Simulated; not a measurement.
# SrCl3: candidate structures, part 3 of 3

Which of 2 starting structures gives the lowest energy for SrCl3? Each is relaxed alike.

DFT PBE, scalar-relativistic, plane waves, PAW. Earlier steps stand in the parts before.

**4. Changed: same input**

Contents of input.yaml:

```yaml
crystal:
  lattice:
    - [3.1699231333, -5.4904677691, 0.0]
    - [3.1699231333, 5.4904677691, 0.0]
    - [0.0, 0.0, 5.721023]
  atoms:
    - { symbol: Sr, position: [0.666666, 0.333334, 0.25] }
    - { symbol: Sr, position: [0.333334, 0.666666, 0.75] }
    - { symbol: Cl, position: [0.346076, 0.173039, 0.75] }
    - { symbol: Cl, position: [0.826961, 0.173039, 0.75] }
    - { symbol: Cl, position: [0.826961, 0.653924, 0.75] }
    - { symbol: Cl, position: [0.653924, 0.826961, 0.25] }
    - { symbol: Cl, position: [0.173039, 0.826961, 0.25] }
    - { symbol: Cl, position: [0.173039, 0.346076, 0.25] }
basis:
  ecutwfc: 420
kpoints:
  mp_grid: { grid: [6, 6, 8] }
hamiltonian:
  xc: pbe
scf:
  occupations: { method: gaussian, width: 0.1 }
output:
  forces: true
  eigenvalues: true
  stress: true
relax:
  adjacent_minimum: "off"
  f_tol: 0.01
  max_steps: 80
  cell: { stress_tol: 0.05 }
```

Run with:

```console
dft run input.yaml --threads 1 --pin off --max-ram 2560MiB --backend cpu --events-out ev --progress --plain --runs-dir out
```

Standard output, shortened:

```text
Warning: the atoms were moved onto the symmetric positions of the space group found under crystal.symmetry.tolerance 1.0e-5 (fractional; no operation is sought that the atoms, as they stand in a round, miss by more than twice it, and no atom is moved by as much as it), and the run uses [...]
Warning: RAYON_NUM_THREADS=1 ignored (pool sized by the plan → 1); use --threads N
[...]
Pseudopotentials: kind: paw
Pseudopotential: Sr, paw, valence charge 10, recommended cutoff 420 eV (normal), Sr.paw
Pseudopotential: Cl, paw, valence charge 7, recommended cutoff 420 eV (normal), Cl.paw
[...]
    - { symbol: Sr, position: [0.33333333333333326, 0.6666666666666665, 0.7500000000000001] }
    - { symbol: Cl, position: [0.34467600193410086, 0.17233800096705043, 0.7500000000000001] }
    - { symbol: Cl, position: [0.8276619990329497, 0.17233800096705032, 0.7500000000000001] }
    - { symbol: Cl, position: [0.8276619990329497, 0.6553239980658991, 0.7500000000000001] }
    - { symbol: Cl, position: [0.6553239980658991, 0.8276619990329497, 0.25000000000000006] }
    - { symbol: Cl, position: [0.17233800096705032, 0.8276619990329497, 0.25000000000000006] }
    - { symbol: Cl, position: [0.17233800096705043, 0.34467600193410086, 0.25000000000000006] }
```

Run time: 81 s. Hardware: 1 thread of Arm Neoverse V1, shared host; peak memory 0.52 GiB.

```tsv
run	ending	energy change	pressure (GPa)	gap (eV)	force (eV/Å)	cycles	time
step 3	converged	0	0.0	0.00	0.01	-	90 s
variant	converged	0.0 meV/atom	0.0	0.00	0.01	-	81 s
```

With the changed incidental keys the energy agrees within 0.5 meV/atom.

**5. Candidate B: Cu3Au (L1_2) type (Pm-3m, No. 221)**

Symmetry: Pm-3m, No. 221, cubic system. Conventional cell: a = 4.619 Å, b = 4.619 Å, c = 4.619 Å, α = 90.00°, β = 90.00°, γ = 90.00°. Sr (site symmetry m-3m) has 12 Cl at 3.27 Å as nearest neighbours. Cl (site symmetry 4/mmm) has 4 Sr at 3.27 Å and 8 Cl at 3.27 Å as nearest neighbours.

```cif
data_structure
_symmetry_space_group_name_H-M 'Pm-3m'
_symmetry_Int_Tables_number 221
_cell_length_a 4.6188
_cell_length_b 4.6188
_cell_length_c 4.6188
_cell_angle_alpha 90.000
_cell_angle_beta 90.000
_cell_angle_gamma 90.000
_cell_volume 98.54
loop_
_atom_site_label
_atom_site_type_symbol
_atom_site_symmetry_multiplicity
_atom_site_Wyckoff_symbol
_atom_site_fract_x
_atom_site_fract_y
_atom_site_fract_z
_atom_site_occupancy
Sr1 Sr 1 a 0.00000 0.00000 0.00000 1
Cl1 Cl 3 c 0.00000 0.50000 0.50000 1
```

**6. Probe: one point at the start (candidate B)**

Contents of input.yaml:

```yaml
crystal:
  lattice:
    - [4.6188258659, 0.0, 0.0]
    - [0.0, 4.6188258659, 0.0]
    - [0.0, 0.0, 4.6188258659]
  atoms:
    - { symbol: Sr, position: [0.0, 0.0, 0.0] }
    - { symbol: Cl, position: [0.0, 0.5, 0.5] }
    - { symbol: Cl, position: [0.5, 0.0, 0.5] }
    - { symbol: Cl, position: [0.5, 0.5, 0.0] }
basis:
  ecutwfc: 420
kpoints:
  mp_grid: { grid: [4, 4, 4] }
hamiltonian:
  xc: pbe
scf:
  occupations: { method: gaussian, width: 0.1 }
  lower_state_search: "off"
output:
  forces: true
  stress: true
  eigenvalues: true
```

Run with:

```console
dft run input.yaml --threads 1 --pin off --max-ram 2560MiB --backend cpu --events-out ev --progress --plain --runs-dir out
```

Standard output, shortened:

```text
Warning: RAYON_NUM_THREADS=1 ignored (pool sized by the plan → 1); use --threads N
[...]
Pseudopotentials: kind: paw
Pseudopotential: Sr, paw, valence charge 10, recommended cutoff 420 eV (normal), Sr.paw
Pseudopotential: Cl, paw, valence charge 7, recommended cutoff 420 eV (normal), Cl.paw
Functional definition: PBE
[...]
Crystal: 4 atoms, lattice volume = 98.536 Å³
[...]
  atom   4  Cl     0.00000000    -0.00000000     0.00000000
[...]
--- Stress (GPa, compression-positive) ---
       -0.259825       0.000000       0.000000
        0.000000      -0.259825      -0.000000
        0.000000       0.000000      -0.259825
  P = ⅓ Tr σ = -0.2598 GPa (-2.598 kbar)
--- Band table (eV; the first three rows and the last of 10) ---
  k-point 0: bands = ["-29.6659", "-11.6012", "-11.6012", "-11.6012", "-9.8656", "-8.5675", "-8.5675", "1.4552", "1.4552", "1.4552", "3.1653", "3.1653", "3.1653", "4.4396", "4.4396", "4.4396", "8.7371", "8.7371", "8.7822", "9.9597"]
[...]
```

Run time: 1.6 s. Hardware: 1 thread of Arm Neoverse V1, shared host; peak memory 0.3 GiB.

The probe gives pressure -0.3 GPa, largest force 0.00 eV/Å, gap on this mesh none (metal). The gap decides the next run's mesh: 10×10×10 points.

**7. Full relaxation (candidate B)**

input.yaml: that of step 6 with these lines changed.

```diff
@@ -13,3 +13,3 @@
 kpoints:
-  mp_grid: { grid: [4, 4, 4] }
+  mp_grid: { grid: [10, 10, 10] }
 hamiltonian:
@@ -18,3 +18,2 @@
   occupations: { method: gaussian, width: 0.1 }
-  lower_state_search: "off"
 output:
@@ -23 +22,10 @@
   eigenvalues: true
+  write_density: true
+  write_potential: true
+  elf: true
+  volumetric_format: npy
+relax:
+  adjacent_minimum: "off"
+  f_tol: 0.01
+  max_steps: 80
+  cell: { stress_tol: 0.05 }
```

Run with:

```console
dft run input.yaml --threads 1 --pin off --max-ram 2560MiB --backend cpu --events-out ev --progress --plain --runs-dir out
```

Standard output:

```text
Warning: RAYON_NUM_THREADS=1 ignored (pool sized by the plan → 1); use --threads N
Engine: dft, aarch64-unknown-linux-gnu
Pseudopotentials: kind: paw
Pseudopotential: Sr, paw, valence charge 10, recommended cutoff 420 eV (normal), Sr.paw
Pseudopotential: Cl, paw, valence charge 7, recommended cutoff 420 eV (normal), Cl.paw
Functional definition: PBE
  parameter kappa = 0.804
  parameter beta = 0.06672455060314922
  exchange = pbe_x(kappa = kappa, mu = beta*pi^2/3)
  correlation = pbe_c(beta = beta)
Crystal: 4 atoms, lattice volume = 98.536 Å³
Basis set: ecut = 420 eV, 1935 PW (Γ), exchange–correlation on 64×64×64 points (8 copies of the dense FFT grid, shifted against one another)
Bands: 20, of which v1, the nominal top of the filled ones, is band 16 counted from 1 (15 counted from 0)
Symmetry: 48 space group operations
Space group: Pm-3m (ITA 221), of the structure as read, at distance tolerance 4.6e-5 Å
k-points: 56 of 1000
Non-local potential: Sr, projectors of the file, l = 0: 3, l = 1: 2, l = 2: 2
Non-local potential: Cl, projectors of the file, l = 0: 2, l = 1: 2, l = 2: 2
PAW form: soft (Blöchl's): semilocal exchange-correlation on the pseudo side does not see the compensation charge
PAW one-centre angular grid: Sr, 110 points (default); XC on 64 Gauss nodes
PAW one-centre angular grid: Cl, 110 points (default); XC on 64 Gauss nodes
Initial density: superposition of atomic densities (neutral atoms: chi_scale 0, normalization atom), corrected by the library's trained network
Initial wavefunctions: pseudopotential atomic-orbital guess
Functional: x = pbe(κ = 0.804, μ = 0.2195149727645171), c = pbe(β = 0.06672455060314922)
SCF iter   1: F=—  HF=-6788.668814 eV  |F-HF|=—  |Δ(HF+E_count)|=         —  Δρ=1.23e-3  dr2=1.96e-3  ethr=1.77e-3  ⟨swp⟩=10.1  Hψ=7069  notcnv=0
preconditioner: auto → Kerker (q_TF=auto, 2.250 Å⁻¹)  [metal: Δε(μ)=0.009 eV  Ē_g=12.537 eV  σ=0.100 eV  W_gap=0.05  n_scr=18 (ndim 8)  ℏωp=20.1 eV  f_vac=0.000  D(μ)=7.92/eV (n_scr^D=80)]
SCF iter   2: F=—  HF=-6788.670288 eV  |F-HF|=—  |Δ(HF+E_count)|=   1.47e-3  Δρ=7.07e-4  dr2=9.36e-4  ethr=6.33e-6  ⟨swp⟩=2.4  Hψ=2482  notcnv=0
SCF iter   3: F=—  HF=-6788.670026 eV  |F-HF|=—  |Δ(HF+E_count)|=   2.62e-4  Δρ=2.31e-4  dr2=1.53e-4  ethr=3.02e-6  ⟨swp⟩=2.4  Hψ=1857  notcnv=0
SCF iter   4: F=—  HF=-6788.669983 eV  |F-HF|=—  |Δ(HF+E_count)|=   4.28e-5  Δρ=9.35e-5  dr2=2.31e-5  ethr=4.95e-7  ⟨swp⟩=2.4  Hψ=1733  notcnv=0
SCF iter   5: F=—  HF=-6788.669992 eV  |F-HF|=—  |Δ(HF+E_count)|=   8.20e-6  Δρ=2.85e-5  dr2=1.23e-6  ethr=7.46e-8  ⟨swp⟩=2.9  Hψ=2178  notcnv=0
SCF iter   6: F=—  HF=-6788.669993 eV  |F-HF|=—  |Δ(HF+E_count)|=   9.69e-7  Δρ=8.87e-6  dr2=1.18e-7  ethr=3.97e-9  ⟨swp⟩=2.1  Hψ=1769  notcnv=0
SCF iter   7: F=-6788.669993 eV  HF=-6788.669993 eV  |F-HF|=1.49e-10  |Δ(HF+E_count)|=   1.40e-7  Δρ=2.37e-6  dr2=7.02e-9  ethr=3.23e-10  ⟨swp⟩=10.9  Hψ=8757  notcnv=0
SCF 1 converged in 7 iterations: F = -6788.669993 eV  dr2 = 7.02e-9
relax step   1: F+E_penalty+E_count = -6788.66999273 eV  Δ(F+E_penalty+E_count) = +0.000e0 eV  max|allowed force component| = 8.086e-30 eV/Å  Δτ_max = 0.0000 Å  P = -0.190 GPa  Ω = 98.536 Å³  (7 SCF iters, dr2 threshold 1.00e-7 eV, accepted)
Crystal: 4 atoms, lattice volume = 98.072 Å³
Initial density: handed on by an earlier stage of this run
Initial wavefunctions: those handed on with the density
iter 1 solved again at ethr=4.40e-7 eV; its pass at ethr=3.10e-3 eV (dr2=1.36e-4 eV) is discarded
SCF iter   1: F=—  HF=-6788.670365 eV  |F-HF|=—  |Δ(HF+E_count)|=         —  Δρ=1.86e-4  dr2=1.28e-4  ethr=4.40e-7  ⟨swp⟩=2.0  Hψ=6586  notcnv=0
preconditioner: auto → Kerker (q_TF=auto, 2.252 Å⁻¹)  [metal: Δε(μ)=0.010 eV  Ē_g=12.560 eV  σ=0.100 eV  W_gap=0.05  n_scr=18 (ndim 8)  ℏωp=20.2 eV  f_vac=0.000  D(μ)=7.96/eV (n_scr^D=80)]
SCF iter   2: F=—  HF=-6788.670335 eV  |F-HF|=—  |Δ(HF+E_count)|=   3.00e-5  Δρ=1.33e-4  dr2=7.26e-5  ethr=4.14e-7  ⟨swp⟩=1.0  Hψ=1120  notcnv=0
SCF iter   3: F=—  HF=-6788.670320 eV  |F-HF|=—  |Δ(HF+E_count)|=   1.46e-5  Δρ=5.25e-5  dr2=9.11e-6  ethr=2.34e-7  ⟨swp⟩=2.6  Hψ=1916  notcnv=0
SCF iter   4: F=—  HF=-6788.670317 eV  |F-HF|=—  |Δ(HF+E_count)|=   2.90e-6  Δρ=1.10e-5  dr2=2.46e-7  ethr=2.94e-8  ⟨swp⟩=2.5  Hψ=2033  notcnv=0
iter 5 did not close the SCF: its close was put off for the readings that it lacked (scf_convergence_deferred on its scf_iter line)
SCF iter   5: F=-6788.670317 eV  HF=-6788.670317 eV  |F-HF|=3.32e-8  |Δ(HF+E_count)|=   1.60e-7  Δρ=4.28e-6  dr2=3.04e-8  ethr=7.93e-10  ⟨swp⟩=2.5  Hψ=1949  notcnv=0
SCF iter   6: F=-6788.670317 eV  HF=-6788.670317 eV  |F-HF|=1.68e-9  |Δ(HF+E_count)|=   3.93e-8  Δρ=1.29e-6  dr2=2.42e-9  ethr=9.82e-11  ⟨swp⟩=7.1  Hψ=8022  notcnv=0
SCF 2 converged in 6 iterations: F = -6788.670317 eV  dr2 = 2.42e-9
relax step   2: F+E_penalty+E_count = -6788.67031728 eV  Δ(F+E_penalty+E_count) = -3.246e-4 eV  max|allowed force component| = 1.356e-30 eV/Å  Δτ_max = 0.0000 Å  P = -0.030 GPa  Ω = 98.072 Å³  energy of the carried Pulay correction = +5.543e-6 eV  (6 SCF iters, dr2 threshold 8.99e-8 eV, accepted)
Initial wavefunctions: pseudopotential atomic-orbital guess (no wavefunctions were taken with the density)
iter 1 solved again at ethr=1.21e-7 eV; its pass at ethr=3.10e-3 eV (dr2=3.75e-5 eV) is discarded
SCF iter   1: F=—  HF=-6788.670301 eV  |F-HF|=—  |Δ(HF+E_count)|=         —  Δρ=2.05e-6  dr2=2.66e-9  ethr=1.21e-7  ⟨swp⟩=4.2  Hψ=11210  notcnv=0
eigensolver tolerance schedule: the retry pair's looser diagonalisation over-reported the residual by 14100.58 of it (diagonalisation noise at 1.22 of the residual, at the tolerance the schedule requests for it); recorded, not acted on — ethr = c·dr2/N_el stays at c = 1.0e-1
preconditioner: auto → Kerker (q_TF=auto, 2.252 Å⁻¹)  [metal: Δε(μ)=0.009 eV  Ē_g=12.566 eV  σ=0.100 eV  W_gap=0.05  n_scr=18 (ndim 8)  ℏωp=20.2 eV  f_vac=0.000  D(μ)=7.98/eV (n_scr^D=80)]
SCF iter   2: F=—  HF=-6788.670311 eV  |F-HF|=—  |Δ(HF+E_count)|=   1.02e-5  Δρ=1.19e-6  dr2=1.44e-9  ethr=8.58e-12  ⟨swp⟩=4.0  Hψ=3175  notcnv=0
SCF iter   3: F=—  HF=-6788.670311 eV  |F-HF|=—  |Δ(HF+E_count)|=   1.43e-9  Δρ=4.48e-7  dr2=2.68e-10  ethr=4.65e-12  ⟨swp⟩=3.0  Hψ=2228  notcnv=0
SCF iter   4: F=—  HF=-6788.670311 eV  |F-HF|=—  |Δ(HF+E_count)|=  1.73e-10  Δρ=3.26e-7  dr2=7.95e-11  ethr=1.00e-12  ⟨swp⟩=2.2  Hψ=1448  notcnv=0
iter 5 did not close the SCF: its close was put off for the readings that it lacked (scf_convergence_deferred on its scf_iter line)
SCF iter   5: F=-6788.670311 eV  HF=-6788.670311 eV  |F-HF|=1.82e-12  |Δ(HF+E_count)|=  6.18e-11  Δρ=6.61e-8  dr2=7.46e-12  ethr=1.00e-12  ⟨swp⟩=1.3  Hψ=1136  notcnv=0
SCF iter   6: F=-6788.670311 eV  HF=-6788.670311 eV  |F-HF|=0.00e0  |Δ(HF+E_count)|=  3.64e-12  Δρ=1.65e-8  dr2=7.48e-13  ethr=1.00e-12  ⟨swp⟩=5.0  Hψ=5305  notcnv=0
SCF 3 converged in 6 iterations: F = -6788.670311 eV  dr2 = 7.48e-13
relax step   3: F+E_penalty+E_count = -6788.67031122 eV  Δ(F+E_penalty+E_count) = +6.058e-6 eV  max|allowed force component| = 1.101e-30 eV/Å  Δτ_max = 0.0000 Å  P = -0.030 GPa  Ω = 98.072 Å³  stress off target by 3.02e-2 GPa  SCF on the basis re-selected at this cell (its energy is not comparable with the rows above)  (6 SCF iters)
basis re-selected at this cell: Δ(F+E_penalty+E_count) = +6.058e-6 eV, ΔP = -0.000 GPa vs the last step (what re-selecting the basis moved, of the pressure what is left beyond the Pulay correction that the steps carried, after the strain that the cell walked since its last selection, with what the two solves' SCF thresholds leave and, on support functions, any second-order correction that the steps lacked; it is no measure of the basis error at this ecutwfc). This SCF's stress stands 3.02e-2 GPa from its target on what of the cell is left free (relax.cell.stress_tol is 5.00e-2 GPa) and its largest allowed force component is 1.10e-30 eV/Å (relax.f_tol is 1.00e-2 eV/Å): within both
SCF converged after 6 iterations
Free energy (F): -6788.670311 eV
Harris-Foulkes:  -6788.670311 eV  (|F-HF|=0.00e0)
Internal energy: -6788.630407 eV  (E = F + TS)
E sigma→0 (E₀):  -6788.650359 eV
Entropy (-TS):   -0.039904 eV (-9.976 meV/atom)
Fermi energy:    4.435774 eV
--- Per-component energies (eV) ---
  E_band       = -135.854408
  E_kinetic    = 725.315291
  E_local      = -1192.992964  (includes V_loc(G=0)·N_el)
  E_nonlocal   = 287.182709
  E_hartree    = 301.041443
  E_xc         = -493.732651
  E_vxc        = -526.794599  (∫ρ·V_xc dr)
  E_paw        = -4671.942615  (= ΣΔE_a)
  E_vpaw       = -30.647998  (= ΣTr[D̂ρ^β])
  E_aug_tail   = 0.000274  (compensation charges beyond the density's cutoff)
  E_ewald      = -1743.501893
  E_smearing   = -0.039904  (= −TS)
  E_closure    = -0.000000  (closes the sum)
  Σ components = -6788.670311   (vs F -6788.670311, Δ=0.00e0)
--- Forces (eV/Å), atoms counted from 1 ---
  atom   1  Sr    -0.00000000    -0.00000000    -0.00000000
  atom   2  Cl    -0.00000000    -0.00000000     0.00000000
  atom   3  Cl    -0.00000000     0.00000000     0.00000000
  atom   4  Cl    -0.00000000     0.00000000     0.00000000
  max |Σ_I F_I| component: 3.55e-30 eV/Å
--- Stress (GPa, compression-positive) ---
       -0.030164       0.000000       0.000000
        0.000000      -0.030164      -0.000000
        0.000000      -0.000000      -0.030164
  P = ⅓ Tr σ = -0.0302 GPa (-0.302 kbar)
--- Band table (eV; the first three rows and the last of 56) ---
  k-point 0: bands = ["-29.5911", "-11.5282", "-11.5282", "-11.5282", "-9.8354", "-8.5221", "-8.5221", "1.4867", "1.4867", "1.4867", "3.2141", "3.2141", "3.2141", "4.4885", "4.4885", "4.4885", "8.7925", "8.7925", "8.8546", "10.0171"]
  k-point 1: bands = ["-29.5910", "-11.5473", "-11.5274", "-11.5274", "-9.7940", "-8.5477", "-8.5193", "1.5090", "1.5090", "1.5123", "3.1444", "3.1730", "3.1730", "4.3535", "4.4486", "4.4486", "8.9002", "8.9566", "9.0405", "10.0457"]
  k-point 2: bands = ["-29.5905", "-11.5949", "-11.5252", "-11.5252", "-9.6801", "-8.6231", "-8.5119", "1.5713", "1.5713", "1.5921", "2.9742", "3.0640", "3.0640", "4.0136", "4.3470", "4.3470", "9.2084", "9.3910", "9.5385", "10.1242"]
  k-point 55: bands = ["-29.5858", "-11.5725", "-11.5725", "-11.5725", "-8.9462", "-8.9462", "-8.9462", "0.6952", "1.3286", "1.3286", "1.3286", "4.2986", "4.2986", "4.2986", "4.6101", "4.6101", "9.7226", "10.3099", "10.3099", "10.3099"]
--- Relaxed structure (2 steps of the walk, 2 accepted, 1 SCFs on fresh bases) ---
  F+E_penalty+E_count = -6788.67031122 eV   max|allowed force component| = 1.101e-30 eV/Å   (the final SCF, on the basis selected at the relaxed cell)
  cell:  # Å, volume = 98.0722 Å³
    - [4.611568593150791, 1.2037062152420224e-35, 3.209883240645393e-35]
    - [-2.0061770254033705e-35, 4.611568593150791, 0.0]
    - [3.209883240645393e-35, 0.0, 4.611568593150791]
  atoms:
    - { symbol: Sr, position: [-2.1717391861583615e-37, -2.7146739826979524e-38, 2.1717391861583615e-37] }
    - { symbol: Cl, position: [1.520217430310852e-36, 0.5, 0.5] }
    - { symbol: Cl, position: [0.5, -4.614945770586517e-37, 0.5] }
    - { symbol: Cl, position: [0.5, 0.5, 3.2576087792375406e-37] }
```

It took 23 s on 1 thread of Arm Neoverse V1, shared host; peak memory 0.39 GiB.

Step by step:

```
step  energy from step 1 (eV/cell)  largest force component (eV/Å)  pressure (GPa)  volume (Å³)
   1                        0.0000                          0.0000           -0.19        98.54
   2                       -0.0003                          0.0000           -0.03        98.07
   3                       -0.0003                          0.0000           -0.03        98.07
```

Step 1 is the start. Step 3 repeats the geometry before it on a plane-wave basis chosen anew for that cell, so its energy need not be comparable with the rows above.

|  | before | after | change |
| --- | --- | --- | --- |
| a (Å) | 4.619 | 4.612 | -0.2 % |
| b (Å) | 4.619 | 4.612 | -0.2 % |
| c (Å) | 4.619 | 4.612 | -0.2 % |
| volume (Å³/atom) | 24.63 | 24.52 | -0.5 % |
| shortest distance (Å) | 3.266 | 3.261 | -0.2 % |
| space group (0.01 Å) | Pm-3m | Pm-3m | same |

The run keeps the 48 symmetry operations of the start, so it could not have lowered the symmetry.

Density in a lattice plane of the grid's cell (edges 4.61 and 4.61 Å, at 1.000 of the third edge), which holds Sr and Cl.

Values in e/Å³, 12 rows by 12 columns:
```
 2.66  2.59  1.05  0.18  0.04  0.03  0.03  0.03  0.04  0.18  1.05  2.59
 1.50  1.05  0.36  0.09  0.06  0.07  0.08  0.07  0.06  0.09  0.36  1.05
 0.25  0.18  0.09  0.08  0.15  0.26  0.32  0.26  0.15  0.08  0.09  0.18
 0.04  0.04  0.06  0.15  0.41  0.91  1.20  0.91  0.41  0.15  0.06  0.04
 0.02  0.03  0.07  0.26  0.91  1.83  1.53  1.83  0.91  0.26  0.07  0.03
 0.02  0.03  0.08  0.32  1.20  1.53 -0.26  1.53  1.20  0.32  0.08  0.03
 0.02  0.03  0.07  0.26  0.91  1.83  1.53  1.83  0.91  0.26  0.07  0.03
 0.04  0.04  0.06  0.15  0.41  0.91  1.20  0.91  0.41  0.15  0.06  0.04
 0.25  0.18  0.09  0.08  0.15  0.26  0.32  0.26  0.15  0.08  0.09  0.18
 1.50  1.05  0.36  0.09  0.06  0.07  0.08  0.07  0.06  0.09  0.36  1.05
 2.66  2.59  1.05  0.18  0.04  0.03  0.03  0.03  0.04  0.18  1.05  2.59
 1.04  2.66  1.50  0.25  0.04  0.02  0.02  0.02  0.04  0.25  1.50  2.66
```
Columns run along the first of these edges and rows up along the second, over one cell in 12 and 12 even steps from the bottom left corner. Atoms in the plane (fractional): Sr at (1.00, 0.00), Cl at (0.50, 0.50).

ELF in the same plane.

Ten even steps from '0' (0.00) to '9' (0.88):
```
137998510000000001589973
789997300000000000379998
999974100112221100147999
998631002455655420013689
553100025788888752000135
110001368999999986310001
000013689999999998631000
000025899998889999852000
000136899986468999863100
000136899974247999863100
000136899986468999863100
000025899998889999852000
000013689999999998631000
110001368999999986310001
553100025788888752000135
998631002455655420013689
999974100112221100147999
789997300000000000379998
137998510000000001589973
005999510000000001599950
```
Columns run along the first of these edges and rows up along the second, over one cell in 24 and 20 even steps from the bottom left corner. Atoms in the plane (fractional): Sr at (1.00, 0.00), Cl at (0.50, 0.50).

Both are smooth fields of the valence electrons: close to the nuclei they are not physical.

The highest ELF values outside the cores: 0.88 in the shell around Cl, 0.8 Å from Cl.

**8. What came out**

What follows sums up all 3 parts.

Formation energies count from the elements, computed with the same settings in runs not shown here.

| candidate | start | space group at the end | atoms | volume (Å³/atom) | energy above the lowest (meV/atom) | gap on the mesh (eV) | formation energy (eV/atom) |
| --- | --- | --- | --- | --- | --- | --- | --- |
| A | structure listed in a database for this formula (P6_3/mmc, No. 194) | P6_3/mmc | 8 | 24.59 | 0.0 | 0.00 | -1.565 |
| B | Cu3Au (L1_2) type (Pm-3m, No. 221) | Pm-3m | 4 | 24.52 | 41.3 | 0.00 | -1.524 |

What this shows: A (P6_3/mmc) is lowest, 41 meV/atom under B. Other structures, not tried here, may lie lower. With -1.57 eV/atom the lowest lies under the elements, which doesn't yet make it stable against other compounds of them. The final runs have no spin polarisation, so no magnetic state was tried and one may lie lower.
